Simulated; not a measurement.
# WGe (quintet): PBE, BLYP, r2SCAN, B97M-V, PBE0 over vertical spin and charge gaps, def2-QZVPP

Aim: run WGe (quintet) with these functionals over vertical spin and charge gaps, and hold them against the top wave-function level at the same points.

Program: an electronic-structure code, Gaussian basis. Level of theory: def2-QZVPP, all electrons in the functionals. These are calculated values, not measurements.

To be run: PBE, BLYP, r2SCAN, B97M-V, PBE0, at charge 0, quintet; charge 0, triplet; charge 0, septet; charge 1, quartet; charge 1, sextet.

10 further runs of the same task are left out: 1 that didn't finish, 9 set aside as unsound or not needed.

## (1) The system

The geometry is a PBE0/def2-TZVP stationary point (not a proven minimum). No spin-orbit coupling is included. Elements past krypton take def2 core potentials. The filled d shell of Ge may be among the frozen orbitals whatever the setting's name suggests; the logs give the count.

2 atoms, charge 0, spin multiplicity 5.

Atoms are counted from 1 here; the program's logs count them from 0.

Bond lengths: W1–Ge2 2.413 Å.

No dispersion term is added; B97M-V holds VV10 nonlocal correlation.

The geometry shown and the zero of energy belong to the point charge 0, quintet. The yardstick, RCCSD(T), and other wave-function levels (R restricted, U unrestricted, valence and pair active spaces) come from earlier runs.

## (2) PBE, charge 0, quintet

The input, in.yaml:

```yaml
crystal:
  periodic: [false, false, false]
  atoms:
    - {symbol: W, position_ang: [0.000000, 0.000000, 0.000000]}
    - {symbol: Ge, position_ang: [0.000000, 0.000000, 2.413000]}
basis:
  gaussian: {orbitals: "def2-QZVPP.json"}
magnetization: {spin_polarized: true, initial_magnetization: 4}
hamiltonian: {xc: {name: PBE}}
output: {orbitals: {seedname: orbitals}}
```

Launch:

```sh
> dft run in.yaml --threads 2 --pin off --events-out ev --progress --plain --max-ram 24576MiB --backend cuda --devices 0, --max-vram 18GiB
```

The program printed:

```text
Functional definition: PBE
  name "PBE"
  cite "Perdew, Burke & Ernzerhof, Phys. Rev. Lett. 77, 3865 (1996) doi:10.1103/PhysRevLett.77.3865"
  parent pbe
  parameter kappa = 0.804
  parameter beta = 0.06672455060314922
  exchange = pbe_x(kappa = kappa, mu = beta*pi^2/3)
  correlation = pbe_c(beta = beta)
920 factors; their error is unknown
mean field evaluation 1: about -58329.4654 eV, gradient 3.0e1 eV
mean field evaluation 2: about -58276.4981 eV, gradient 8.0e1 eV
mean field evaluation 4: about -58333.3655 eV, gradient 9.1e0 eV
mean field evaluation 8: about -58333.9495 eV, gradient 5.5e-1 eV
mean field evaluation 16: about -58333.9406 eV, gradient 9.7e-4 eV
mean field evaluation 32: about -58332.8327 eV, gradient 1.2e0 eV
mean field evaluation 64: about -58333.2995 eV, gradient 6.4e-1 eV
mean field evaluation 96: about -58330.5131 eV, gradient 9.8e0 eV
mean field evaluation 128: about -58331.3594 eV, gradient 1.3e0 eV
mean field evaluation 160: about -58332.2652 eV, gradient 6.9e-2 eV
mean field -58333.94057563 eV, -2143.7327759893 hartree, gradient 3.8e-5 eV, S^2 6.204810; 13 other end points of the search recorded, 0 dependent functions left out
reference -58333.94060829 eV, -2143.7327771894 hartree; 25, 21 occupied and 145, 149 virtual orbitals, 920 factors
Total energy: -58333.94060829 eV, -2143.7327771894 hartree
```

Wall time 27 s (1 × H100 (card shared with other runs) with 2 threads of AMD EPYC 7R13, shared host); peak host memory 0.84 GiB.

From the report: ⟨S²⟩ of the determinant 6.205 (pure quintet: 6.00).

## (3) PBE, charge 0, triplet

in.yaml: that of step 2 with these lines changed.

```diff
@@ -7,3 +7,3 @@
   gaussian: {orbitals: "def2-QZVPP.json"}
-magnetization: {spin_polarized: true, initial_magnetization: 4}
+magnetization: {spin_polarized: true, initial_magnetization: 2}
 hamiltonian: {xc: {name: PBE}}
```

Launched as before.

The program printed, shortened:

```text
Functional definition: PBE
  name "PBE"
  cite "Perdew, Burke & Ernzerhof, Phys. Rev. Lett. 77, 3865 (1996) doi:10.1103/PhysRevLett.77.3865"
  parent pbe
[...]
920 factors; their error is unknown
[...]
mean field -58333.54826939 eV, -2143.7183590010 hartree, gradient 2.1e-6 eV, S^2 2.669539; 26 other end points of the search recorded, 0 dependent functions left out
reference -58333.54830063 eV, -2143.7183601489 hartree; 24, 22 occupied and 146, 148 virtual orbitals, 920 factors
Total energy: -58333.54830063 eV, -2143.7183601489 hartree
```

Wall time 35 s (1 × H100 (card shared with other runs) with 2 threads of AMD EPYC 7R13, shared host); peak host memory 0.87 GiB.

From the report: ⟨S²⟩ of the determinant 2.670 (pure triplet: 2.00). The determinant is far from a pure spin state, so its energy mixes those of several spin states (harmless only where they are near-degenerate, as at dissociation).

From charge 0, quintet: +37.9 kJ/mol.

## (4) PBE, charge 0, septet

in.yaml: that of step 3 with these lines changed.

```diff
@@ -7,3 +7,3 @@
   gaussian: {orbitals: "def2-QZVPP.json"}
-magnetization: {spin_polarized: true, initial_magnetization: 2}
+magnetization: {spin_polarized: true, initial_magnetization: 6}
 hamiltonian: {xc: {name: PBE}}
```

Launched as before.

The program printed, shortened:

```text
Functional definition: PBE
  name "PBE"
  cite "Perdew, Burke & Ernzerhof, Phys. Rev. Lett. 77, 3865 (1996) doi:10.1103/PhysRevLett.77.3865"
  parent pbe
[...]
920 factors; their error is unknown
[...]
mean field -58332.94244023 eV, -2143.6960951899 hartree, gradient 5.8e-6 eV, S^2 12.016283; 13 other end points of the search recorded, 0 dependent functions left out
reference -58332.94247391 eV, -2143.6960964276 hartree; 26, 20 occupied and 144, 150 virtual orbitals, 920 factors
Total energy: -58332.94247391 eV, -2143.6960964276 hartree
```

Wall time 35 s (1 × H100 (card shared with other runs) with 2 threads of AMD EPYC 7R13, shared host); peak host memory 0.84 GiB.

From the report: ⟨S²⟩ of the determinant 12.016 (pure septet: 12.00).

From charge 0, quintet: +96.3 kJ/mol.

## (5) PBE, charge 1, quartet

in.yaml: that of step 4 with these lines changed.

```diff
@@ -7,3 +7,4 @@
   gaussian: {orbitals: "def2-QZVPP.json"}
-magnetization: {spin_polarized: true, initial_magnetization: 6}
+total_charge: 1
+magnetization: {spin_polarized: true, initial_magnetization: 3}
 hamiltonian: {xc: {name: PBE}}
```

Same command.

The program printed, shortened:

```text
Functional definition: PBE
  name "PBE"
  cite "Perdew, Burke & Ernzerhof, Phys. Rev. Lett. 77, 3865 (1996) doi:10.1103/PhysRevLett.77.3865"
  parent pbe
[...]
920 factors; their error is unknown
[...]
mean field -58326.20157304 eV, -2143.4483728897 hartree, gradient 3.5e-6 eV, S^2 4.320533; 29 other end points of the search recorded, 0 dependent functions left out
reference -58326.20160869 eV, -2143.4483742001 hartree; 24, 21 occupied and 146, 149 virtual orbitals, 920 factors
Total energy: -58326.20160869 eV, -2143.4483742001 hartree
```

Run time: 40 s. Hardware: 1 × H100 (card shared with other runs) with 2 threads of AMD EPYC 7R13, shared host; peak host memory 0.87 GiB.

From the report: ⟨S²⟩ of the determinant 4.321 (pure quartet: 3.75). The determinant is far from a pure spin state, so its energy mixes those of several spin states (harmless only where they are near-degenerate, as at dissociation).

From charge 0, quintet: +746.7 kJ/mol.

## (6) PBE, charge 1, sextet

in.yaml: that of step 5 with these lines changed.

```diff
@@ -8,3 +8,3 @@
 total_charge: 1
-magnetization: {spin_polarized: true, initial_magnetization: 3}
+magnetization: {spin_polarized: true, initial_magnetization: 5}
 hamiltonian: {xc: {name: PBE}}
```

Launched as before.

The program printed, shortened:

```text
Functional definition: PBE
  name "PBE"
  cite "Perdew, Burke & Ernzerhof, Phys. Rev. Lett. 77, 3865 (1996) doi:10.1103/PhysRevLett.77.3865"
  parent pbe
[...]
920 factors; their error is unknown
[...]
mean field -58326.78705757 eV, -2143.4698890495 hartree, gradient 2.0e-5 eV, S^2 8.764263; 8 other end points of the search recorded, 0 dependent functions left out
reference -58326.78709573 eV, -2143.4698904516 hartree; 25, 20 occupied and 145, 150 virtual orbitals, 920 factors
Total energy: -58326.78709573 eV, -2143.4698904516 hartree
```

It took 11 s on 1 × H100 (card shared with other runs) with 2 threads of AMD EPYC 7R13, shared host; peak host memory 0.82 GiB.

From the report: ⟨S²⟩ of the determinant 8.764 (pure sextet: 8.75).

From charge 0, quintet: +690.2 kJ/mol.

## (7) BLYP, charge 0, quintet

The input, in.yaml:

```yaml
crystal:
  periodic: [false, false, false]
  atoms:
    - {symbol: W, position_ang: [0.000000, 0.000000, 0.000000]}
    - {symbol: Ge, position_ang: [0.000000, 0.000000, 2.413000]}
basis:
  gaussian: {orbitals: "def2-QZVPP.json"}
magnetization: {spin_polarized: true, initial_magnetization: 4}
hamiltonian: {xc: {name: BLYP}}
```

The command is unchanged.

The program printed, shortened:

```text
Functional definition: BLYP
  name "BLYP"
  cite "Becke, Phys. Rev. A 38, 3098 (1988) doi:10.1103/PhysRevA.38.3098"
  cite "Lee, Yang & Parr, Phys. Rev. B 37, 785 (1988) doi:10.1103/PhysRevB.37.785"
[...]
920 factors; their error is unknown
[...]
mean field -58342.79408451 eV, -2144.0581364397 hartree, gradient 1.2e-5 eV, S^2 6.123539; 14 other end points of the search recorded, 0 dependent functions left out
reference -58342.79431946 eV, -2144.0581450739 hartree; 25, 21 occupied and 145, 149 virtual orbitals, 920 factors
Total energy: -58342.79431946 eV, -2144.0581450739 hartree
```

Run time: 17 s. Hardware: 1 × H100 (card shared with other runs) with 2 threads of AMD EPYC 7R13, shared host; peak host memory 0.84 GiB.

From the report: ⟨S²⟩ of the determinant 6.124 (pure quintet: 6.00).

## (8) BLYP, charge 0, triplet

in.yaml: that of step 7 with these lines changed.

```diff
@@ -7,3 +7,3 @@
   gaussian: {orbitals: "def2-QZVPP.json"}
-magnetization: {spin_polarized: true, initial_magnetization: 4}
+magnetization: {spin_polarized: true, initial_magnetization: 2}
 hamiltonian: {xc: {name: BLYP}}
```

The command is unchanged.

The program printed, shortened:

```text
Functional definition: BLYP
  name "BLYP"
  cite "Becke, Phys. Rev. A 38, 3098 (1988) doi:10.1103/PhysRevA.38.3098"
  cite "Lee, Yang & Parr, Phys. Rev. B 37, 785 (1988) doi:10.1103/PhysRevB.37.785"
[...]
920 factors; their error is unknown
[...]
mean field -58342.61478548 eV, -2144.0515473219 hartree, gradient 2.1e-6 eV, S^2 2.409051; 23 other end points of the search recorded, 0 dependent functions left out
reference -58342.61501648 eV, -2144.0515558110 hartree; 24, 22 occupied and 146, 148 virtual orbitals, 920 factors
Total energy: -58342.61501648 eV, -2144.0515558110 hartree
```

It took 18 s on 1 × H100 (card shared with other runs) with 2 threads of AMD EPYC 7R13, shared host; peak host memory 0.87 GiB.

From the report: ⟨S²⟩ of the determinant 2.409 (pure triplet: 2.00).

From charge 0, quintet: +17.3 kJ/mol.

## (9) BLYP, charge 0, septet

in.yaml: that of step 8 with these lines changed.

```diff
@@ -7,3 +7,3 @@
   gaussian: {orbitals: "def2-QZVPP.json"}
-magnetization: {spin_polarized: true, initial_magnetization: 2}
+magnetization: {spin_polarized: true, initial_magnetization: 6}
 hamiltonian: {xc: {name: BLYP}}
```

The command is unchanged.

The program printed, shortened:

```text
Functional definition: BLYP
  name "BLYP"
  cite "Becke, Phys. Rev. A 38, 3098 (1988) doi:10.1103/PhysRevA.38.3098"
  cite "Lee, Yang & Parr, Phys. Rev. B 37, 785 (1988) doi:10.1103/PhysRevB.37.785"
[...]
920 factors; their error is unknown
[...]
mean field -58341.61412522 eV, -2144.0147737356 hartree, gradient 9.7e-6 eV, S^2 12.008414; 12 other end points of the search recorded, 0 dependent functions left out
reference -58341.61435948 eV, -2144.0147823443 hartree; 26, 20 occupied and 144, 150 virtual orbitals, 920 factors
Total energy: -58341.61435948 eV, -2144.0147823443 hartree
```

It took 18 s on 1 × H100 (card shared with other runs) with 2 threads of AMD EPYC 7R13, shared host; peak host memory 0.84 GiB.

From the report: ⟨S²⟩ of the determinant 12.008 (pure septet: 12.00).

From charge 0, quintet: +113.8 kJ/mol.

## (10) BLYP, charge 1, quartet

in.yaml: that of step 9 with these lines changed.

```diff
@@ -7,3 +7,4 @@
   gaussian: {orbitals: "def2-QZVPP.json"}
-magnetization: {spin_polarized: true, initial_magnetization: 6}
+total_charge: 1
+magnetization: {spin_polarized: true, initial_magnetization: 3}
 hamiltonian: {xc: {name: BLYP}}
```

Launched as before.

The program printed, shortened:

```text
Functional definition: BLYP
  name "BLYP"
  cite "Becke, Phys. Rev. A 38, 3098 (1988) doi:10.1103/PhysRevA.38.3098"
  cite "Lee, Yang & Parr, Phys. Rev. B 37, 785 (1988) doi:10.1103/PhysRevB.37.785"
[...]
920 factors; their error is unknown
[...]
mean field -58335.31931053 eV, -2143.7834435625 hartree, gradient 1.3e-5 eV, S^2 4.237428; 13 other end points of the search recorded, 0 dependent functions left out
reference -58335.31956419 eV, -2143.7834528844 hartree; 24, 21 occupied and 146, 149 virtual orbitals, 920 factors
Total energy: -58335.31956419 eV, -2143.7834528844 hartree
```

Wall time 39 s (1 × H100 (card shared with other runs) with 2 threads of AMD EPYC 7R13, shared host); peak host memory 0.85 GiB.

From the report: ⟨S²⟩ of the determinant 4.237 (pure quartet: 3.75).

From charge 0, quintet: +721.2 kJ/mol.

## (11) BLYP, charge 1, sextet

in.yaml: that of step 10 with these lines changed.

```diff
@@ -8,3 +8,3 @@
 total_charge: 1
-magnetization: {spin_polarized: true, initial_magnetization: 3}
+magnetization: {spin_polarized: true, initial_magnetization: 5}
 hamiltonian: {xc: {name: BLYP}}
```

Launched as before.

The program printed, shortened:

```text
Functional definition: BLYP
  name "BLYP"
  cite "Becke, Phys. Rev. A 38, 3098 (1988) doi:10.1103/PhysRevA.38.3098"
  cite "Lee, Yang & Parr, Phys. Rev. B 37, 785 (1988) doi:10.1103/PhysRevB.37.785"
[...]
920 factors; their error is unknown
[...]
mean field -58335.67131147 eV, -2143.7963793584 hartree, gradient 2.2e-5 eV, S^2 8.757820; 6 other end points of the search recorded, 0 dependent functions left out
reference -58335.67156821 eV, -2143.7963887935 hartree; 25, 20 occupied and 145, 150 virtual orbitals, 920 factors
Total energy: -58335.67156821 eV, -2143.7963887935 hartree
```

Run time: 9.5 s. Hardware: 1 × H100 (card shared with other runs) with 2 threads of AMD EPYC 7R13, shared host; peak host memory 0.83 GiB.

From the report: ⟨S²⟩ of the determinant 8.758 (pure sextet: 8.75).

From charge 0, quintet: +687.2 kJ/mol.

## (12) r2SCAN, charge 0, quintet

The input, in.yaml:

```yaml
crystal:
  periodic: [false, false, false]
  atoms:
    - {symbol: W, position_ang: [0.000000, 0.000000, 0.000000]}
    - {symbol: Ge, position_ang: [0.000000, 0.000000, 2.413000]}
basis:
  gaussian: {orbitals: "def2-QZVPP.json"}
magnetization: {spin_polarized: true, initial_magnetization: 4}
hamiltonian: {xc: {name: r2SCAN}}
```

Same command.

The program printed, shortened:

```text
Functional definition: r2SCAN
  name "r2SCAN"
  cite "Furness, Kaplan, Ning, Perdew & Sun, J. Phys. Chem. Lett. 11, 8208 (2020) doi:10.1021/acs.jpclett.0c02405"
  cite "Furness, Kaplan, Ning, Perdew & Sun, J. Phys. Chem. Lett. 11, 9248 (2020) doi:10.1021/acs.jpclett.0c03077"
  parent r2scan
[...]
920 factors; their error is unknown
[...]
mean field -58342.01232429 eV, -2144.0294072812 hartree, gradient 4.8e-6 eV, S^2 6.446983; 15 other end points of the search recorded, 0 dependent functions left out
reference -58342.01234221 eV, -2144.0294079401 hartree; 25, 21 occupied and 145, 149 virtual orbitals, 920 factors
Total energy: -58342.01234221 eV, -2144.0294079401 hartree
```

Wall time 16 s (1 × H100 (card shared with other runs) with 2 threads of AMD EPYC 7R13, shared host); peak host memory 0.9 GiB.

From the report: ⟨S²⟩ of the determinant 6.447 (pure quintet: 6.00).

## (13) r2SCAN, charge 0, triplet

in.yaml: that of step 12 with these lines changed.

```diff
@@ -7,3 +7,3 @@
   gaussian: {orbitals: "def2-QZVPP.json"}
-magnetization: {spin_polarized: true, initial_magnetization: 4}
+magnetization: {spin_polarized: true, initial_magnetization: 2}
 hamiltonian: {xc: {name: r2SCAN}}
```

Same command.

The program printed, shortened:

```text
Functional definition: r2SCAN
  name "r2SCAN"
  cite "Furness, Kaplan, Ning, Perdew & Sun, J. Phys. Chem. Lett. 11, 8208 (2020) doi:10.1021/acs.jpclett.0c02405"
  cite "Furness, Kaplan, Ning, Perdew & Sun, J. Phys. Chem. Lett. 11, 9248 (2020) doi:10.1021/acs.jpclett.0c03077"
  parent r2scan
[...]
920 factors; their error is unknown
[...]
mean field -58341.52878624 eV, -2144.0116375858 hartree, gradient 2.6e-6 eV, S^2 3.158006; 28 other end points of the search recorded, 0 dependent functions left out
reference -58341.52880411 eV, -2144.0116382426 hartree; 24, 22 occupied and 146, 148 virtual orbitals, 920 factors
Total energy: -58341.52880411 eV, -2144.0116382426 hartree
```

Wall time 39 s (1 × H100 (card shared with other runs) with 2 threads of AMD EPYC 7R13, shared host); peak host memory 0.89 GiB.

From the report: ⟨S²⟩ of the determinant 3.158 (pure triplet: 2.00). The determinant is far from a pure spin state, so its energy mixes those of several spin states (harmless only where they are near-degenerate, as at dissociation).

From charge 0, quintet: +46.7 kJ/mol.

## (14) r2SCAN, charge 0, septet

in.yaml: that of step 13 with these lines changed.

```diff
@@ -7,3 +7,3 @@
   gaussian: {orbitals: "def2-QZVPP.json"}
-magnetization: {spin_polarized: true, initial_magnetization: 2}
+magnetization: {spin_polarized: true, initial_magnetization: 6}
 hamiltonian: {xc: {name: r2SCAN}}
```

The command is unchanged.

The program printed, shortened:

```text
Functional definition: r2SCAN
  name "r2SCAN"
  cite "Furness, Kaplan, Ning, Perdew & Sun, J. Phys. Chem. Lett. 11, 8208 (2020) doi:10.1021/acs.jpclett.0c02405"
  cite "Furness, Kaplan, Ning, Perdew & Sun, J. Phys. Chem. Lett. 11, 9248 (2020) doi:10.1021/acs.jpclett.0c03077"
  parent r2scan
[...]
920 factors; their error is unknown
[...]
mean field -58341.20731606 eV, -2143.9998237746 hartree, gradient 7.3e-6 eV, S^2 12.037310; 13 other end points of the search recorded, 0 dependent functions left out
reference -58341.20733402 eV, -2143.9998244346 hartree; 26, 20 occupied and 144, 150 virtual orbitals, 920 factors
Total energy: -58341.20733402 eV, -2143.9998244346 hartree
```

Run time: 20 s. Hardware: 1 × H100 (card shared with other runs) with 2 threads of AMD EPYC 7R13, shared host; peak host memory 0.87 GiB.

From the report: ⟨S²⟩ of the determinant 12.037 (pure septet: 12.00).

From charge 0, quintet: +77.7 kJ/mol.

## (15) r2SCAN, charge 1, quartet

in.yaml: that of step 14 with these lines changed.

```diff
@@ -7,3 +7,4 @@
   gaussian: {orbitals: "def2-QZVPP.json"}
-magnetization: {spin_polarized: true, initial_magnetization: 6}
+total_charge: 1
+magnetization: {spin_polarized: true, initial_magnetization: 3}
 hamiltonian: {xc: {name: r2SCAN}}
```

The command is unchanged.

The program printed, shortened:

```text
Functional definition: r2SCAN
  name "r2SCAN"
  cite "Furness, Kaplan, Ning, Perdew & Sun, J. Phys. Chem. Lett. 11, 8208 (2020) doi:10.1021/acs.jpclett.0c02405"
  cite "Furness, Kaplan, Ning, Perdew & Sun, J. Phys. Chem. Lett. 11, 9248 (2020) doi:10.1021/acs.jpclett.0c03077"
  parent r2scan
[...]
920 factors; their error is unknown
[...]
mean field -58334.26913391 eV, -2143.7448502836 hartree, gradient 2.9e-6 eV, S^2 4.487358; 29 other end points of the search recorded, 0 dependent functions left out
reference -58334.26914867 eV, -2143.7448508260 hartree; 24, 21 occupied and 146, 149 virtual orbitals, 920 factors
Total energy: -58334.26914867 eV, -2143.7448508260 hartree
```

Run time: 49 s. Hardware: 1 × H100 (card shared with other runs) with 2 threads of AMD EPYC 7R13, shared host; peak host memory 0.89 GiB.

From the report: ⟨S²⟩ of the determinant 4.487 (pure quartet: 3.75). The determinant is far from a pure spin state, so its energy mixes those of several spin states (harmless only where they are near-degenerate, as at dissociation).

From charge 0, quintet: +747.1 kJ/mol.

## (16) r2SCAN, charge 1, sextet

in.yaml: that of step 15 with these lines changed.

```diff
@@ -8,3 +8,3 @@
 total_charge: 1
-magnetization: {spin_polarized: true, initial_magnetization: 3}
+magnetization: {spin_polarized: true, initial_magnetization: 5}
 hamiltonian: {xc: {name: r2SCAN}}
```

Launched as before.

The program printed, shortened:

```text
Functional definition: r2SCAN
  name "r2SCAN"
  cite "Furness, Kaplan, Ning, Perdew & Sun, J. Phys. Chem. Lett. 11, 8208 (2020) doi:10.1021/acs.jpclett.0c02405"
  cite "Furness, Kaplan, Ning, Perdew & Sun, J. Phys. Chem. Lett. 11, 9248 (2020) doi:10.1021/acs.jpclett.0c03077"
  parent r2scan
[...]
920 factors; their error is unknown
[...]
mean field -58334.91425221 eV, -2143.7685579437 hartree, gradient 1.0e-5 eV, S^2 8.778342; 5 other end points of the search recorded, 0 dependent functions left out
reference -58334.91426714 eV, -2143.7685584925 hartree; 25, 20 occupied and 145, 150 virtual orbitals, 920 factors
Total energy: -58334.91426714 eV, -2143.7685584925 hartree
```

Run time: 14 s. Hardware: 1 × H100 (card shared with other runs) with 2 threads of AMD EPYC 7R13, shared host; peak host memory 0.86 GiB.

From the report: ⟨S²⟩ of the determinant 8.778 (pure sextet: 8.75).

From charge 0, quintet: +684.9 kJ/mol.

## (17) B97M-V, charge 0, quintet

The input, in.yaml:

```yaml
crystal:
  periodic: [false, false, false]
  atoms:
    - {symbol: W, position_ang: [0.000000, 0.000000, 0.000000]}
    - {symbol: Ge, position_ang: [0.000000, 0.000000, 2.413000]}
basis:
  gaussian: {orbitals: "def2-QZVPP.json"}
magnetization: {spin_polarized: true, initial_magnetization: 4}
hamiltonian: {xc: {name: B97M-V}}
```

The command is unchanged.

The program printed, shortened:

```text
Functional definition: B97M-V
  name "B97M-V"
  cite "Mardirossian & Head-Gordon, J. Chem. Phys. 142, 074111 (2015) doi:10.1063/1.4907719"
  cite "Becke, J. Chem. Phys. 107, 8554 (1997) doi:10.1063/1.475007"
  cite "Vydrov & Van Voorhis, J. Chem. Phys. 133, 244103 (2010) doi:10.1063/1.3521275"
  # Of w^i u^j: cxij and so on, Table III.
[...]
  gx(w, u) = cx00 + cx01*u + cx02*u^2 + (cx10 + cx11*u)*w
  gss(w, u) = css00 + css02*u^2 + css10*w + (css32*w^3 + css42*w^4)*u^2
  gos(w, u) = cos00 + cos01*u + cos03*u^3 + cos10*w + cos32*w^3*u^2
[...]
      + integral(e_c_pw_mod_opposite_spin*gos(b97_w_opposite, b97_u_opposite)) + vv10(b, c)
920 factors; their error is unknown
[...]
mean field -58330.29571273 eV, -2143.5988297485 hartree, gradient 1.2e-5 eV, S^2 6.395297; 12 other end points of the search recorded, 0 dependent functions left out
reference -58330.29576043 eV, -2143.5988315013 hartree; 25, 21 occupied and 145, 149 virtual orbitals, 920 factors
Total energy: -58330.29576043 eV, -2143.5988315013 hartree
```

Wall time 19 s (1 × H100 (card shared with other runs) with 2 threads of AMD EPYC 7R13, shared host); peak host memory 0.98 GiB.

From the report: ⟨S²⟩ of the determinant 6.395 (pure quintet: 6.00).

(Part 1 of 2 ends here.)
